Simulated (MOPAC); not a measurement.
# C7H9N (2,4-Dimethylpyridine) at PM3

What is the adiabatic ionisation energy of C7H9N (2,4-Dimethylpyridine) at PM3? 

Program for the calculation: MOPAC 23.2.5.

3 further runs of the same task are left out: 1 that didn't finish, 2 set aside as unsound or not needed.

**What was measured.**

CRC Handbook of Chemistry and Physics quotes, for the gas at 298.15 K: heat of formation 15.2 kcal/mol.

The results are compared with them further down.

### Step 1. The system as given

C7H9N has 17 atoms, charge 0, and is taken as a singlet. SMILES: `Cc1ccnc(C)c1`. All atoms were displaced at random from a relaxed shape. The run starts from this shape.

Some bond lengths: C1–C2 1.498 Å, C2–C3 1.387 Å, C3–C4 1.392 Å, C4–N5 1.328 Å, N5–C6 1.333 Å, C6–C7 1.489 Å, C2–C8 1.390 Å, C6–C8 1.402 Å, C1–H9 1.079 Å, C1–H10 1.079 Å, C1–H11 1.079 Å, C3–H12 1.053 Å, C4–H13 1.073 Å, C7–H14 1.127 Å, C7–H15 1.078 Å, C7–H16 1.082 Å. Some angles: C1–C2–C3 120.9°, C1–C2–C8 121.2°, C3–C2–C8 117.9°, C2–C3–C4 118.6°, C3–C4–N5 123.6°, C4–N5–C6 118.5°, N5–C6–C7 116.5°, N5–C6–C8 121.7°, C7–C6–C8 121.8°, C2–C8–C6 119.7°.

### Step 2. A structure relaxation at PM3

c7h9n.mop reads:

```
pm3 disp precise mullik gnorm=0.01 cycles=300 ef aux(precision=6) threads=1
2,4-Dimethylpyridine
Cc1ccnc(C)c1
C 1.440079 1 -2.090670 1 -0.013287 1
C 0.850611 1 -0.714047 1 -0.024264 1
C 1.664873 1 0.408034 1 -0.044342 1
C 1.066217 1 1.665204 1 -0.030734 1
N -0.247860 1 1.853555 1 0.015603 1
C -1.042648 1 0.783453 1 0.032106 1
C -2.508507 1 1.044661 1 0.064291 1
C -0.524943 1 -0.519240 1 0.007169 1
H 0.793023 1 -2.787098 1 -0.523955 1
H 2.406555 1 -2.094222 1 -0.493931 1
H 1.561272 1 -2.436063 1 1.001270 1
H 2.716012 1 0.342956 1 -0.061572 1
H 1.635742 1 2.574487 1 -0.029955 1
H -3.015275 1 0.484517 1 -0.771979 1
H -2.930894 1 0.694887 1 0.992477 1
H -2.700932 1 2.101561 1 -0.068243 1
H -1.191572 1 -1.351048 1 -0.002823 1
```

Started as:

```sh
$ mopac c7h9n.mop
```

c7h9n.out:

```text
MOPAC v23.2.5
PM3 CALCULATION RESULTS
[...]
 *  GNORM      - EXIT WHEN GRADIENT NORM DROPS BELOW 0.010
[...]
           Empirical Formula: C7 H9 N  =    17 atoms
      MOLECULAR POINT GROUP   :   C1
[...]
 CYCLE:     1 TIME:   0.008 TIME LEFT:  2.00D  GRAD.:   102.660 HEAT:  15.72950
[...]
 CYCLE:    68 TIME:   0.004 TIME LEFT:  2.00D  GRAD.:     0.027 HEAT:  11.48904
[...]
     SCF FIELD WAS ACHIEVED
[...]
                              SUM =         11.48904 KCAL/MOL = FINAL HEAT OF FORMATION
          TOTAL ENERGY            =      -1130.49267 EV
          ELECTRONIC ENERGY       =      -5326.71127 EV
          CORE-CORE REPULSION     =       4196.21861 EV
          COSMO AREA              =        153.63 SQUARE ANGSTROMS
          COSMO VOLUME            =        146.24 CUBIC ANGSTROMS
          GRADIENT NORM           =          0.02678          =       0.00649 PER ATOM
          IONIZATION POTENTIAL    =          9.754600 EV
          HOMO LUMO ENERGIES (EV) =         -9.755  0.038
          NO. OF FILLED LEVELS    =         21
          MOLECULAR WEIGHT        =        107.1548         POINT GROUP:  C1
[...]
                             CARTESIAN COORDINATES
   1    C        1.419482898    -2.074864091    -0.019731178
   2    C        0.846903911    -0.705416881    -0.020186714
   3    C        1.680530861     0.414245768    -0.034817164
   4    C        1.108194310     1.685383267    -0.020377257
   5    N       -0.230002930     1.866941965     0.007063381
   6    C       -1.053723003     0.783510734     0.020268528
   7    C       -2.524670361     1.015728088     0.054981090
   8    C       -0.535271331    -0.515989917     0.005522873
   9    H        0.763070462    -2.790947366    -0.531634897
  10    H        2.399347478    -2.107968800    -0.514119501
  11    H        1.556516609    -2.429707778     1.011100003
  12    H        2.769089005     0.298187076    -0.058936719
  13    H        1.708873778     2.602039390    -0.031173142
[...]
              NET ATOMIC CHARGES AND DIPOLE CONTRIBUTIONS
  ATOM NO.   TYPE          CHARGE      No. of ELECS.   s-Pop       p-Pop
    1          C          -0.070901        4.0709     1.12457     2.94633
    2          C          -0.031963        4.0320     1.17950     2.85247
    3          C          -0.163248        4.1632     1.18577     2.97748
    4          C          -0.052628        4.0526     1.20360     2.84902
    5          N          -0.082796        5.0828     1.61079     3.47201
    6          C          -0.029931        4.0299     1.20836     2.82157
    7          C          -0.068267        4.0683     1.12379     2.94448
    8          C          -0.158978        4.1590     1.18417     2.97481
    9          H           0.048729        0.9513     0.95127
   10          H           0.048681        0.9513     0.95132
   11          H           0.052464        0.9475     0.94754
   12          H           0.116775        0.8832     0.88322
[...]
 DIPOLE           X         Y         Z       TOTAL
 POINT-CHG.     0.013    -0.770     0.033     0.771
 HYBRID         0.512    -1.239     0.013     1.341
 SUM            0.525    -2.009     0.046     2.077
[...]
 * JOB ENDED NORMALLY *
[...]
```

Run time: 0.46 s. Hardware: 1 thread of Intel Xeon Platinum 8259CL at 2.50GHz (Skylake/Cascade Lake), shared host.

Step by step:

| step | energy from the first frame kept (eV) | largest force (eV/Å) |
| --- | --- | --- |
| 0 | 0.0000 | 1.9134 |
| 3 | -0.1556 | 0.7826 |
| 6 | -0.1666 | 0.5793 |
| 9 | -0.1755 | 0.2704 |
| 12 | -0.1800 | 0.1348 |
| 15 | -0.1817 | 0.1572 |
| 18 | -0.1827 | 0.0543 |
| 21 | -0.1833 | 0.0453 |
| 24 | -0.1836 | 0.0245 |
| 27 | -0.1838 | 0.0107 |
| 30 | -0.1838 | 0.0077 |
| 33 | -0.1838 | 0.0032 |
| 36 | -0.1838 | 0.0011 |
| 39 | -0.1838 | 0.0012 |
| 42 | -0.1838 | 0.0021 |
| 45 | -0.1839 | 0.0057 |
| 48 | -0.1839 | 0.0014 |
| 51 | -0.1839 | 0.0022 |
| 54 | -0.1839 | 0.0015 |
| 57 | -0.1839 | 0.0009 |
| 60 | -0.1839 | 0.0007 |
| 63 | -0.1839 | 0.0006 |
| 66 | -0.1839 | 0.0006 |
| 67 | -0.1839 | 0.0006 |

After the run. Some bond lengths: C1–C2 1.484 Å, C2–C3 1.396 Å, C3–C4 1.394 Å, C4–N5 1.351 Å, N5–C6 1.361 Å, C6–C7 1.490 Å, C2–C8 1.395 Å, C6–C8 1.399 Å, C1–H9 1.098 Å, C1–H10 1.098 Å, C1–H11 1.099 Å, C3–H12 1.095 Å, C4–H13 1.096 Å, C7–H14 1.098 Å, C7–H15 1.099 Å, C7–H16 1.098 Å. Some angles: C1–C2–C3 120.6°, C1–C2–C8 120.5°, C3–C2–C8 118.9°, C2–C3–C4 119.1°, C3–C4–N5 122.0°, C4–N5–C6 119.5°, N5–C6–C7 118.3°, N5–C6–C8 121.0°, C7–C6–C8 120.7°, C2–C8–C6 119.6°.

### Step 3. The doublet cation: a structure relaxation at PM3

mol.mop reads:

```
PM3 GNORM=0.05 CYCLES=300 UHF DOUBLET CHARGE=1 DISP THREADS=1 AUX(PRECISION=6)
C7H9N

C      1.419483 +1    -2.074864 +1    -0.019731 +1
C      0.846904 +1    -0.705417 +1    -0.020187 +1
C      1.680531 +1     0.414246 +1    -0.034817 +1
C      1.108194 +1     1.685383 +1    -0.020377 +1
N     -0.230003 +1     1.866942 +1     0.007063 +1
C     -1.053723 +1     0.783511 +1     0.020269 +1
C     -2.524670 +1     1.015728 +1     0.054981 +1
C     -0.535271 +1    -0.515990 +1     0.005523 +1
H      0.763070 +1    -2.790947 +1    -0.531635 +1
H      2.399347 +1    -2.107969 +1    -0.514120 +1
H      1.556517 +1    -2.429708 +1     1.011100 +1
H      2.769089 +1     0.298187 +1    -0.058937 +1
H      1.708874 +1     2.602039 +1    -0.031173 +1
H     -3.024864 +1     0.444388 +1    -0.738758 +1
H     -2.940450 +1     0.681056 +1     1.015437 +1
H     -2.795420 +1     2.072230 +1    -0.073132 +1
H     -1.214183 +1    -1.376203 +1     0.012563 +1
```

Started as:

```sh
$ mopac mol.mop
```

mol.out, cut to the lines that bear on the results:

```text
MOPAC v23.2.5
PM3 CALCULATION RESULTS
[...]
 *  GNORM      - EXIT WHEN GRADIENT NORM DROPS BELOW 0.050
[...]
           Empirical Formula: C7 H9 N  =    17 atoms
      MOLECULAR POINT GROUP   :   C1
[...]
 CYCLE:     1 TIME:   0.043 TIME LEFT:  2.00D  GRAD.:   147.279 HEAT:  228.1948
[...]
 CYCLE:    73 TIME:   0.008 TIME LEFT:  2.00D  GRAD.:     0.048 HEAT:  223.1530
[...]
     SCF FIELD WAS ACHIEVED
[...]
                              SUM =        223.15295 KCAL/MOL = FINAL HEAT OF FORMATION
          TOTAL ENERGY            =      -1121.31405 EV
          ELECTRONIC ENERGY       =      -5296.79908 EV
          CORE-CORE REPULSION     =       4175.48503 EV
          COSMO AREA              =        154.32 SQUARE ANGSTROMS
          COSMO VOLUME            =        146.95 CUBIC ANGSTROMS
          GRADIENT NORM           =          0.04837          =       0.01173 PER ATOM
          IONIZATION POTENTIAL    =         15.509994 EV
          ALPHA SOMO LUMO (EV)    =        -15.601 -6.552
          BETA  SOMO LUMO (EV)    =        -15.510 -8.594
          NO. OF ALPHA ELECTRONS  =         21
          NO. OF BETA  ELECTRONS  =         20
          MOLECULAR WEIGHT        =        107.1548         POINT GROUP:  C1
[...]
                             CARTESIAN COORDINATES
[...]
              NET ATOMIC CHARGES AND DIPOLE CONTRIBUTIONS
  ATOM NO.   TYPE          CHARGE      No. of ELECS.   s-Pop       p-Pop
    1          C          -0.104369        4.1044     1.12899     2.97538
    2          C          -0.000321        4.0003     1.19603     2.80429
    3          C           0.041786        3.9582     1.22466     2.73355
    4          C           0.040869        3.9591     1.22686     2.73227
    5          N          -0.060916        5.0609     1.61085     3.45006
    6          C           0.223676        3.7763     1.23702     2.53930
    7          C          -0.135887        4.1359     1.13263     3.00326
    8          C          -0.109213        4.1092     1.20671     2.90250
    9          H           0.083135        0.9169     0.91687
   10          H           0.089548        0.9105     0.91045
   11          H           0.093167        0.9068     0.90683
   12          H           0.153808        0.8462     0.84619
[...]
                    (S**2)  =    0.827448
[...]
 * JOB ENDED NORMALLY *
[...]
```

It took 0.73 s on 1 thread of Intel Xeon Platinum 8259CL at 2.50GHz (Skylake/Cascade Lake), shared host.

Steps, from the record of the run:

| step | energy from the first frame kept (eV) | largest force (eV/Å) |
| --- | --- | --- |
| 0 | 0.0000 | 3.4814 |
| 3 | -0.1946 | 0.5552 |
| 6 | -0.2039 | 0.0970 |
| 9 | -0.2043 | 0.1690 |
| 12 | -0.2048 | 0.0915 |
| 15 | -0.2051 | 0.0426 |
| 18 | -0.2052 | 0.0147 |
| 21 | -0.2053 | 0.0306 |
| 24 | -0.2055 | 0.0198 |
| 27 | -0.2058 | 0.0495 |
| 30 | -0.2064 | 0.0306 |
| 33 | -0.2075 | 0.0716 |
| 36 | -0.2097 | 0.0749 |
| 39 | -0.2122 | 0.1023 |
| 42 | -0.2147 | 0.0727 |
| 45 | -0.2165 | 0.0527 |
| 48 | -0.2170 | 0.1148 |
| 51 | -0.2179 | 0.0296 |
| 54 | -0.2182 | 0.0142 |
| 57 | -0.2181 | 0.0522 |
| 60 | -0.2185 | 0.0111 |
| 63 | -0.2186 | 0.0060 |
| 66 | -0.2186 | 0.0048 |
| 69 | -0.2186 | 0.0029 |
| 72 | -0.2186 | 0.0007 |

After the run. Some bond lengths: C1–C2 1.478 Å, C2–C3 1.425 Å, C3–C4 1.445 Å, C4–N5 1.318 Å, N5–C6 1.400 Å, C6–C7 1.459 Å, C2–C8 1.382 Å, C6–C8 1.434 Å, C1–H9 1.099 Å, C1–H10 1.101 Å, C1–H11 1.101 Å, C3–H12 1.100 Å, C4–H13 1.102 Å, C7–H14 1.100 Å, C7–H15 1.110 Å, C7–H16 1.104 Å. Some angles: C1–C2–C3 119.3°, C1–C2–C8 121.8°, C3–C2–C8 118.8°, C2–C3–C4 119.0°, C3–C4–N5 121.3°, C4–N5–C6 120.7°, N5–C6–C7 118.1°, N5–C6–C8 119.9°, C7–C6–C8 121.9°, C2–C8–C6 119.9°.

### Step 4. Results

Level: PM3.

| quantity | value |
| --- | --- |
| run 1, PM3: total energy at the end | -41.54484 Eh |
| run 1, PM3: dipole moment | 2.08 D |
| run 1, PM3: HOMO energy | -9.76 eV |
| run 1, PM3: LUMO energy | 0.04 eV |
| run 1, PM3: HOMO–LUMO gap | 9.79 eV |
| run 1, PM3: heat of formation | 11.5 kcal/mol |
| doublet cation: total energy at the end | -41.20753 Eh |
| doublet cation: HOMO energy (over α and β) | -15.51 eV |
| doublet cation: LUMO energy (over α and β) | -8.59 eV |
| doublet cation: heat of formation | 223.2 kcal/mol |
| doublet cation: ⟨S²⟩ | 0.827 |
| adiabatic ionisation energy (to the doublet cation, no zero-point term) | 9.179 eV |

In words: The adiabatic ionisation energy (to the doublet cation, no zero-point term) is 9.18 eV (886 kJ/mol). The optimisation (run 1, PM3) took 67 steps and changed the energy by -0.184 eV. Mulliken charges (run 1, PM3) run from -0.27 on C7 to +0.21 on H17. The measured heat of formation at 298 K is 15.2 kcal/mol (CRC Handbook of Chemistry and Physics); the method is off by -3.7 kcal/mol. The optimisation (doublet cation) took 72 steps and changed the energy by -0.219 eV.
